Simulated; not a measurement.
**In3As: symmetry broken, then relaxed**

This session takes In3As and sets out to relax the cell and break the symmetry and see whether a relaxation comes back.

Computed with an electronic-structure code (DFT PBE, scalar-relativistic, plane waves, PAW, unless a step's input says otherwise).

### 1 The system as given

Symmetry: Pm-3m, No. 221, cubic system. Conventional cell: a = 4.672 Å, b = 4.672 Å, c = 4.672 Å, α = 90.00°, β = 90.00°, γ = 90.00°. Around In (site symmetry 4/mmm) lie 8 In at 3.30 Å and 4 As at 3.30 Å. Around As (site symmetry m-3m) lie 12 In at 3.30 Å.

Coordinates:

```xyz
4
Lattice="4.6717 0.0000 0.0000 0.0000 4.6717 0.0000 0.0000 0.0000 4.6717" Properties=species:S:1:pos:R:3 pbc="T T T"
In    0.0000    2.3358    2.3358
In    2.3358    0.0000    2.3358
In    2.3358    2.3358    0.0000
As    0.0000    0.0000    0.0000
```

The structure comes from the Materials Project (structure only).

### 2 Quick check of gap, pressure and forces

Input file input.yaml:

```yaml
crystal:
  lattice:
    - [4.671681, 0.0, 0.0]
    - [0.0, 4.671681, 0.0]
    - [0.0, 0.0, 4.671681]
  atoms:
    - { symbol: In, position: [0.0, 0.5, 0.5] }
    - { symbol: In, position: [0.5, 0.0, 0.5] }
    - { symbol: In, position: [0.5, 0.5, 0.0] }
    - { symbol: As, position: [0.0, 0.0, 0.0] }
basis:
  ecutwfc: 420
kpoints:
  mp_grid: { grid: [4, 4, 4] }
hamiltonian:
  xc: pbe
scf:
  occupations: { method: gaussian, width: 0.1 }
output:
  forces: true
  stress: true
  eigenvalues: true
```

Run with:

```sh
$ dft run input.yaml --threads 2 --pin off --max-ram 5120MiB --backend cpu --events-out ev --progress --plain --runs-dir out
```

Standard output, cut to the lines that bear on the results:

```text
[...]
SCF converged after 7 iterations
Free energy (F): -21649.322641 eV
[...]
E sigma→0 (E₀):  -21649.313750 eV
Entropy (-TS):   -0.017782 eV (-4.446 meV/atom)
Fermi energy:    10.143652 eV
[...]
--- Forces (eV/Å), atoms counted from 1 ---
  atom   1  In     0.00000000     0.00000000     0.00000000
  atom   2  In     0.00000000    -0.00000000     0.00000000
  atom   3  In    -0.00000000    -0.00000000    -0.00000000
  atom   4  As     0.00000000     0.00000000     0.00000000
[...]
--- Stress (GPa, compression-positive) ---
       -0.062107       0.000000       0.000000
        0.000000      -0.062107      -0.000000
        0.000000      -0.000000      -0.062107
  P = ⅓ Tr σ = -0.0621 GPa (-0.621 kbar)
--- Band table (eV; the first three rows and the last of 10) ---
[...]
```

It took 1.1 s on 2 threads of Arm Neoverse V2, shared host; peak memory 0.36 GiB.

From the probe: pressure -0.1 GPa, largest force 0.00 eV/Å, gap on this mesh none (metal). The gap decides the next run's mesh: 10×10×10 points.

### 3 The relaxation

input.yaml, as its differences from that of step 2:

```diff
@@ -13,3 +13,3 @@
 kpoints:
-  mp_grid: { grid: [4, 4, 4] }
+  mp_grid: { grid: [10, 10, 10] }
 hamiltonian:
@@ -22 +22,10 @@
   eigenvalues: true
+  write_density: true
+  write_potential: true
+  elf: true
+  volumetric_format: npy
+relax:
+  adjacent_minimum: "off"
+  f_tol: 0.005
+  max_steps: 80
+  cell: { stress_tol: 0.05 }
```

Run with:

```sh
$ dft run input.yaml --threads 2 --pin off --max-ram 5120MiB --backend cpu --events-out ev --progress --plain --runs-dir out
```

Standard output, cut to the lines that bear on the results:

```text
Warning: RAYON_NUM_THREADS=2 ignored (pool sized by the plan → 2); use --threads N
[...]
Pseudopotentials: kind: paw
Pseudopotential: In, paw, valence charge 13, recommended cutoff 420 eV (normal), In.paw
Pseudopotential: As, paw, valence charge 15, recommended cutoff 420 eV (normal), As.paw
Functional definition: PBE
[...]
Crystal: 4 atoms, lattice volume = 101.958 Å³
Basis set: ecut = 420 eV, 1935 PW (Γ), exchange–correlation on 64×64×64 points (8 copies of the dense FFT grid, shifted against one another)
Bands: 33, of which v1, the nominal top of the filled ones, is band 27 counted from 1 (26 counted from 0)
Symmetry: 48 space group operations
Space group: Pm-3m (ITA 221), of the structure as read, at distance tolerance 4.7e-5 Å
k-points: 56 of 1000
[...]
SCF iter   1: F=—  HF=-21649.361908 eV  |F-HF|=—  |Δ(HF+E_count)|=         —  Δρ=1.22e-3  dr2=3.70e-3  ethr=1.77e-3  ⟨swp⟩=6.9  Hψ=7623  notcnv=0  defer=3
[...]
--- Stress (GPa, compression-positive) ---
       -0.009660      -0.000000      -0.000000
       -0.000000      -0.009660       0.000000
        0.000000       0.000000      -0.009660
  P = ⅓ Tr σ = -0.0097 GPa (-0.097 kbar)
--- Band table (eV; the first three rows and the last of 56) ---
[...]
--- Relaxed structure (2 steps of the walk, 2 accepted, 1 SCFs on fresh bases) ---
  F+E_penalty+E_count = -21649.35905374 eV   max|allowed force component| = 1.937e-29 eV/Å   (the final SCF, on the basis selected at the relaxed cell)
  cell:  # Å, volume = 102.7976 Å³
    - [4.684475021576606, -6.419766481290786e-35, -1.6049416203226965e-35]
    - [-6.419766481290786e-35, 4.684475021576606, -1.6049416203226965e-35]
    - [-1.6049416203226965e-35, -1.6049416203226965e-35, 4.684475021576606]
  atoms:
    - { symbol: In, position: [1.07358412603695e-37, 0.5, 0.5] }
    - { symbol: In, position: [0.5, 3.2207523781108498e-37, 0.5] }
    - { symbol: In, position: [0.5, 0.5, -2.6839603150924416e-38] }
    - { symbol: As, position: [-7.515088882258651e-37, -9.662257134332554e-37, -2.4155642835831386e-37] }
```

It took 16 s on 2 threads of Arm Neoverse V2, shared host; peak memory 0.47 GiB.

Step by step:

| step | E - E(step 1) (eV/cell) | largest force component (eV/Å) | pressure (GPa) | volume (Å³) |
| --- | --- | --- | --- | --- |
| 1 | 0.0000 | 0.0000 | 0.33 | 101.96 |
| 2 | -0.0006 | 0.0000 | -0.01 | 102.80 |
| 3 | -0.0008 | 0.0000 | -0.01 | 102.80 |

Step 1 is the start. Step 3 repeats the geometry before it on a plane-wave basis chosen anew for that cell, so its energy need not be comparable with the rows above.

|  | before | after | change |
| --- | --- | --- | --- |
| a (Å) | 4.672 | 4.684 | +0.3 % |
| b (Å) | 4.672 | 4.684 | +0.3 % |
| c (Å) | 4.672 | 4.684 | +0.3 % |
| volume (Å³/atom) | 25.49 | 25.70 | +0.8 % |
| shortest distance (Å) | 3.303 | 3.312 | +0.3 % |
| space group (0.01 Å) | Pm-3m | Pm-3m | same |

Forces and stress were held to the start's 48 operations: a distortion of lower symmetry was not tested.

Density in a lattice plane of the grid's cell (edges 4.68 and 4.68 Å, at 0.000 of the third edge), which holds In and As.

Ten even steps from ' ' (0.05 e/Å³) to '@' (33.81 e/Å³):
```
**++::                                      ::++
::..                                          ..
                                                
                                                
                                                
                                                
                                                
                      ......                    
                    ..::--::..                  
                  ..::------::..                
                    ..::--::..                  
                      ......                    
                                                
                                                
                                                
                                                
                                                
::..                                          ..
**++::                                      ::++
@@##--..                                  ..--##
```
Columns run along the first of these edges and rows up along the second, over one cell in 24 and 20 even steps from the bottom left corner. Atoms in the plane (fractional): In at (0.50, 0.50), As at (1.00, 1.00).

ELF in the same plane.

Values, 12 rows by 12 columns:
```
0.28 0.47 0.67 0.60 0.29 0.12 0.09 0.12 0.29 0.60 0.67 0.47
0.65 0.67 0.64 0.46 0.22 0.18 0.19 0.18 0.22 0.46 0.64 0.67
0.63 0.60 0.46 0.26 0.23 0.23 0.24 0.23 0.23 0.26 0.46 0.60
0.33 0.29 0.22 0.23 0.24 0.30 0.28 0.30 0.24 0.23 0.22 0.29
0.10 0.12 0.18 0.23 0.30 0.11 0.02 0.11 0.30 0.23 0.18 0.12
0.07 0.09 0.19 0.24 0.28 0.02 0.00 0.02 0.28 0.24 0.19 0.09
0.10 0.12 0.18 0.23 0.30 0.11 0.02 0.11 0.30 0.23 0.18 0.12
0.33 0.29 0.22 0.23 0.24 0.30 0.28 0.30 0.24 0.23 0.22 0.29
0.63 0.60 0.46 0.26 0.23 0.23 0.24 0.23 0.23 0.26 0.46 0.60
0.65 0.67 0.64 0.46 0.22 0.18 0.19 0.18 0.22 0.46 0.64 0.67
0.28 0.47 0.67 0.60 0.29 0.12 0.09 0.12 0.29 0.60 0.67 0.47
0.44 0.28 0.65 0.63 0.33 0.10 0.07 0.10 0.33 0.63 0.65 0.28
```
Columns run along the first of these edges and rows up along the second, over one cell in 12 and 12 even steps from the bottom left corner. Atoms in the plane (fractional): In at (0.50, 0.50), As at (1.00, 1.00).

Both are smooth fields of the valence electrons: close to the nuclei they are not physical.

Outside the cores ELF peaks at 0.67 in the shell around As, 0.9 Å from As.

### 4 Zero of the scan

Input file input.yaml:

```yaml
crystal:
  lattice:
    - [-4.6844750216, 0.0, -4.6844750216]
    - [0.0, -4.6844750216, -4.6844750216]
    - [-4.6844750216, -4.6844750216, 0.0]
  atoms:
    - { symbol: In, position: [0.5, 0.0, 0.5] }
    - { symbol: In, position: [0.0, 0.5, 0.0] }
    - { symbol: In, position: [0.0, 0.5, 0.5] }
    - { symbol: In, position: [0.5, 0.0, 0.0] }
    - { symbol: In, position: [0.0, 0.0, 0.5] }
    - { symbol: In, position: [0.5, 0.5, 0.0] }
    - { symbol: As, position: [0.0, 0.0, 0.0] }
    - { symbol: As, position: [0.5, 0.5, 0.5] }
basis:
  ecutwfc: 420
kpoints:
  mp_grid: { grid: [6, 6, 6] }
hamiltonian:
  xc: pbe
scf:
  occupations: { method: gaussian, width: 0.15 }
output:
  forces: true
  stress: true
  eigenvalues: true
  write_density: true
  write_potential: true
  elf: true
  volumetric_format: npy
```

Run with:

```sh
$ dft run input.yaml --threads 2 --pin off --max-ram 5120MiB --backend cpu --events-out ev --progress --plain --runs-dir out
```

Standard output:

```text
Warning: RAYON_NUM_THREADS=2 ignored (pool sized by the plan → 2); use --threads N
Engine: dft, aarch64-unknown-linux-gnu
Pseudopotentials: kind: paw
Pseudopotential: In, paw, valence charge 13, recommended cutoff 420 eV (normal), In.paw
Pseudopotential: As, paw, valence charge 15, recommended cutoff 420 eV (normal), As.paw
Functional definition: PBE
  parameter kappa = 0.804
  parameter beta = 0.06672455060314922
  exchange = pbe_x(kappa = kappa, mu = beta*pi^2/3)
  correlation = pbe_c(beta = beta)
Crystal: 8 atoms, lattice volume = 205.595 Å³
Basis set: ecut = 420 eV, 4015 PW (Γ), exchange–correlation on 90×90×90 points (8 copies of the dense FFT grid, shifted against one another)
Bands: 65, of which v1, the nominal top of the filled ones, is band 54 counted from 1 (53 counted from 0)
Symmetry: 96 space group operations
Space group: Pm-3m (ITA 221), of the structure as read, at distance tolerance 5.9e-5 Å
k-points: 16 of 216
Non-local potential: In, projectors of the file, l = 0: 2, l = 1: 2, l = 2: 2, l = 3: 2
Non-local potential: As, projectors of the file, l = 0: 2, l = 1: 2, l = 2: 3, l = 3: 1
PAW form: soft (Blöchl's): semilocal exchange-correlation on the pseudo side does not see the compensation charge
PAW one-centre angular grid: In, 590 points (default); XC on 64 Gauss nodes
PAW one-centre angular grid: As, 590 points (default); XC on 64 Gauss nodes
Initial density: superposition of atomic densities (neutral atoms: chi_scale 0, normalization atom), corrected by the library's trained network
Initial wavefunctions: pseudopotential atomic-orbital guess
Functional: x = pbe(κ = 0.804, μ = 0.2195149727645171), c = pbe(β = 0.06672455060314922)
SCF iter   1: F=—  HF=-43298.776407 eV  |F-HF|=—  |Δ(HF+E_count)|=         —  Δρ=1.45e-3  dr2=1.18e-2  ethr=1.77e-3  ⟨swp⟩=6.6  Hψ=3813  notcnv=0  defer=2
preconditioner: auto → Kerker (q_TF=auto, 2.451 Å⁻¹)  [metal: Δε(μ)=0.037 eV  Ē_g=13.839 eV  σ=0.150 eV  W_gap=0.14  n_scr=58 (ndim 8)  ℏωp=24.3 eV  f_vac=0.000  D(μ)=4.09/eV (n_scr^D=26)]
SCF iter   2: F=—  HF=-43298.768401 eV  |F-HF|=—  |Δ(HF+E_count)|=   8.01e-3  Δρ=8.09e-4  dr2=3.39e-3  ethr=1.09e-5  ⟨swp⟩=2.1  Hψ=1722  notcnv=0  defer=2
SCF iter   3: F=—  HF=-43298.767978 eV  |F-HF|=—  |Δ(HF+E_count)|=   4.23e-4  Δρ=3.91e-4  dr2=7.91e-4  ethr=3.13e-6  ⟨swp⟩=2.2  Hψ=1393  notcnv=0  defer=2
SCF iter   4: F=—  HF=-43298.767876 eV  |F-HF|=—  |Δ(HF+E_count)|=   1.02e-4  Δρ=1.85e-4  dr2=1.26e-4  ethr=7.32e-7  ⟨swp⟩=2.0  Hψ=1151  notcnv=0  defer=2
SCF iter   5: F=—  HF=-43298.767848 eV  |F-HF|=—  |Δ(HF+E_count)|=   2.77e-5  Δρ=4.41e-5  dr2=5.63e-6  ethr=1.17e-7  ⟨swp⟩=2.0  Hψ=1868  notcnv=0  defer=2
SCF iter   6: F=—  HF=-43298.767779 eV  |F-HF|=—  |Δ(HF+E_count)|=   6.91e-5  Δρ=2.70e-5  dr2=1.17e-6  ethr=5.22e-9  ⟨swp⟩=2.0  Hψ=1866  notcnv=0  defer=2
SCF iter   7: F=-43298.767779 eV  HF=-43298.767779 eV  |F-HF|=2.74e-9  |Δ(HF+E_count)|=   4.26e-7  Δρ=4.48e-6  dr2=5.93e-8  ethr=9.26e-11  ⟨swp⟩=11.8  Hψ=7584  notcnv=0
SCF 1 converged in 7 iterations: F = -43298.767779 eV  dr2 = 5.93e-8
SCF converged after 7 iterations
Free energy (F): -43298.767779 eV
Harris-Foulkes:  -43298.767779 eV  (|F-HF|=2.74e-9)
Internal energy: -43298.722409 eV  (E = F + TS)
E sigma→0 (E₀):  -43298.745094 eV
Entropy (-TS):   -0.045369 eV (-5.671 meV/atom)
Fermi energy:    9.744059 eV
--- Per-component energies (eV) ---
  E_band       = -639.660744
  E_kinetic    = 1646.942054
  E_local      = -9884.294408  (includes V_loc(G=0)·N_el)
  E_nonlocal   = 854.755602
  E_hartree    = 4410.840677
  E_xc         = -1453.052843
  E_vxc        = -756.046067  (∫ρ·V_xc dr)
  E_paw        = -28578.999741  (= ΣΔE_a)
  E_vpaw       = -1322.684793  (= ΣTr[D̂ρ^β])
  E_aug_tail   = 0.000167  (compensation charges beyond the density's cutoff)
  E_ewald      = -10294.913917
  E_smearing   = -0.045369  (= −TS)
  E_closure    = -0.000000  (closes the sum)
  Σ components = -43298.767779   (vs F -43298.767779, Δ=0.00e0)
--- Forces (eV/Å), atoms counted from 1 ---
  atom   1  In    -0.00000000     0.00000000    -0.00000000
  atom   2  In    -0.00000000     0.00000000    -0.00000000
  atom   3  In    -0.00000000     0.00000000     0.00000000
  atom   4  In    -0.00000000     0.00000000     0.00000000
  atom   5  In    -0.00000000     0.00000000    -0.00000000
  atom   6  In    -0.00000000     0.00000000     0.00000000
  atom   7  As    -0.00000000     0.00000000     0.00000000
  atom   8  As    -0.00000000     0.00000000     0.00000000
  max |Σ_I F_I| component: 4.33e-28 eV/Å
--- Stress (GPa, compression-positive) ---
       -0.025119       0.000000      -0.000000
        0.000000      -0.025119      -0.000000
        0.000000      -0.000000      -0.025119
  P = ⅓ Tr σ = -0.0251 GPa (-0.251 kbar)
--- Band table (eV; the first three rows and the last of 16) ---
  k-point 0: bands = ["-25.6816", "-25.6816", "-25.6816", "-25.6816", "-25.6816", "-25.6816", "-25.6815", "-25.6815", "-25.6813", "-25.6813", "-4.9356", "-4.9251", "-4.9251", "-4.9251", "-4.8631", "-4.8241", "-4.8241", "-4.8241", "-4.7678", "-4.7678", "-4.7678", "-4.7584", "-4.7584", "-4.6007", "-4.6007", "-4.6007", "-4.5872", "-4.5872", "-4.5872", "-4.5552", "-4.5552", "-4.5396", "-4.5396", "-4.4428", "-4.4416", "-4.4416", "-4.4416", "-4.4090", "-4.4090", "-4.4090", "-1.4090", "0.0363", "3.4958", "5.5472", "5.5472", "5.5472", "5.8396", "5.8396", "5.8396", "6.4264", "6.9202", "6.9202", "6.9202", "7.8476", "7.8476", "11.8199", "11.8199", "11.8199", "14.2940", "14.2940", "14.2940", "14.4103", "14.4103", "14.4103", "15.7060"]
  k-point 1: bands = ["-25.6816", "-25.6816", "-25.6816", "-25.6816", "-25.6816", "-25.6816", "-25.6815", "-25.6815", "-25.6813", "-25.6813", "-4.9215", "-4.9086", "-4.9069", "-4.9069", "-4.8462", "-4.8270", "-4.8068", "-4.8068", "-4.7660", "-4.7660", "-4.7490", "-4.7490", "-4.7460", "-4.6142", "-4.6100", "-4.5984", "-4.5984", "-4.5843", "-4.5843", "-4.5604", "-4.5604", "-4.5466", "-4.5466", "-4.4646", "-4.4646", "-4.4586", "-4.4404", "-4.4304", "-4.4304", "-4.4182", "-1.3159", "-0.0533", "3.3188", "4.3645", "5.2224", "5.2224", "6.3038", "6.3038", "6.3913", "6.4486", "6.4486", "7.3830", "7.7013", "8.6223", "8.6223", "11.0501", "11.8045", "11.8045", "13.4664", "13.4664", "13.6101", "14.2038", "14.2038", "14.4804", "16.1653"]
  k-point 2: bands = ["-25.6816", "-25.6816", "-25.6816", "-25.6816", "-25.6816", "-25.6816", "-25.6815", "-25.6815", "-25.6814", "-25.6814", "-4.9005", "-4.8627", "-4.8627", "-4.8508", "-4.8466", "-4.7959", "-4.7959", "-4.7864", "-4.7321", "-4.7321", "-4.7205", "-4.7205", "-4.6857", "-4.6725", "-4.6545", "-4.5924", "-4.5924", "-4.5819", "-4.5819", "-4.5705", "-4.5705", "-4.5666", "-4.5666", "-4.5172", "-4.5168", "-4.5168", "-4.4832", "-4.4832", "-4.4372", "-4.4269", "-1.0524", "-0.3092", "3.0494", "3.4407", "5.0700", "5.0700", "5.6251", "5.6251", "7.1211", "7.4321", "7.4321", "8.4655", "9.2982", "9.2982", "9.7058", "9.7388", "11.6865", "11.6865", "12.0797", "13.1603", "13.1603", "13.5841", "13.5841", "15.0265", "15.0508"]
  k-point 15: bands = ["-25.6816", "-25.6816", "-25.6816", "-25.6816", "-25.6816", "-25.6816", "-25.6815", "-25.6815", "-25.6814", "-25.6814", "-4.8772", "-4.8073", "-4.7915", "-4.7892", "-4.7816", "-4.7465", "-4.7284", "-4.7164", "-4.7132", "-4.7030", "-4.6714", "-4.6710", "-4.6683", "-4.6610", "-4.6577", "-4.6522", "-4.6451", "-4.6433", "-4.6397", "-4.6391", "-4.5922", "-4.5762", "-4.5728", "-4.5581", "-4.5578", "-4.5489", "-4.5284", "-4.5254", "-4.5250", "-4.4419", "-0.6986", "-0.4801", "2.2893", "2.9044", "4.2333", "4.9803", "5.3502", "7.1113", "8.3062", "8.3317", "8.7192", "8.7887", "9.4021", "9.7995", "9.9645", "10.6632", "11.0849", "11.7549", "11.8385", "12.0733", "12.2844", "13.1880", "13.2487", "13.5346", "13.8420"]
```

Wall time 7.7 s (2 threads of Arm Neoverse V2, shared host); peak memory 0.59 GiB.

Density in a lattice plane of the grid's cell (edges 6.62 and 6.62 Å, at 0.000 of the third edge), which holds In and As.

Ten even steps from '0' (0.10 e/Å³) to '9' (33.81 e/Å³):
```
441000000001221000000001
010000000000010000000000
000000000000000000000000
000000000000000000000000
000000000000000000000000
000000000000000000000000
000000000000000000000000
000000000001000000000001
210000000012210000000012
321000000012321000000012
221000000001221000000001
010000000000010000000000
000000000000000000000000
000000000000000000000000
000000000000000000000000
000000000000000000000000
000000000000000000000000
000000000001000000000001
410000000012210000000014
951000000012321000000015
```
Columns run along the first of these edges and rows up along the second, over one cell in 24 and 20 even steps from the bottom left corner. Atoms in the plane (fractional): In at (0.50, 0.50), In at (0.50, 1.00), In at (1.00, 0.50), As at (0.00, 0.00).

ELF in the same plane.

Ten even steps from '0' (0.00) to '9' (0.66):
```
436998533331001343348996
878999633334222343335899
999999643333444433333479
799987533333333333333345
456665433333333333333333
333333333333333333333333
433323333444433333333444
243333334322243333334322
013433334310013433334300
001433333410001433333410
000343333431001343333431
222343333334222343333334
444433333333444433332333
333333333333333333333333
433333333333333333456665
754333333333333333578999
997433333444433334699999
899853334322243333699987
469984334310013333589963
637997433410001433479973
```
Columns run along the first of these edges and rows up along the second, over one cell in 24 and 20 even steps from the bottom left corner. Atoms in the plane (fractional): In at (0.50, 0.50), In at (0.50, 1.00), In at (1.00, 0.50), As at (0.00, 0.00).

Both are smooth fields of the valence electrons: close to the nuclei they are not physical.

The highest ELF values outside the cores: 0.67 in the shell around As, 0.9 Å from As.

The cell is repeated 2 times, 8 atoms in all. The reference gives a free energy of -43298.7678 eV, pressure -0.03 GPa, largest force 0.000 eV/Å and gap on the mesh none (metal).

### 5 The disturbance

All atoms moved at random, sigma 0.25 Å a component. Displacements in the unstrained cell, with the mean shift removed:

```tsv
atom	ux (Å)	uy (Å)	uz (Å)
In1	-0.182	0.126	0.055
In2	0.158	-0.194	-0.137
In3	-0.215	0.097	-0.043
In4	0.144	-0.134	0.061
In5	0.250	0.083	-0.286
In6	-0.368	0.105	0.234
As7	0.067	-0.180	0.063
As8	0.147	0.097	0.054
```

(Continued in part 2 of 2.)
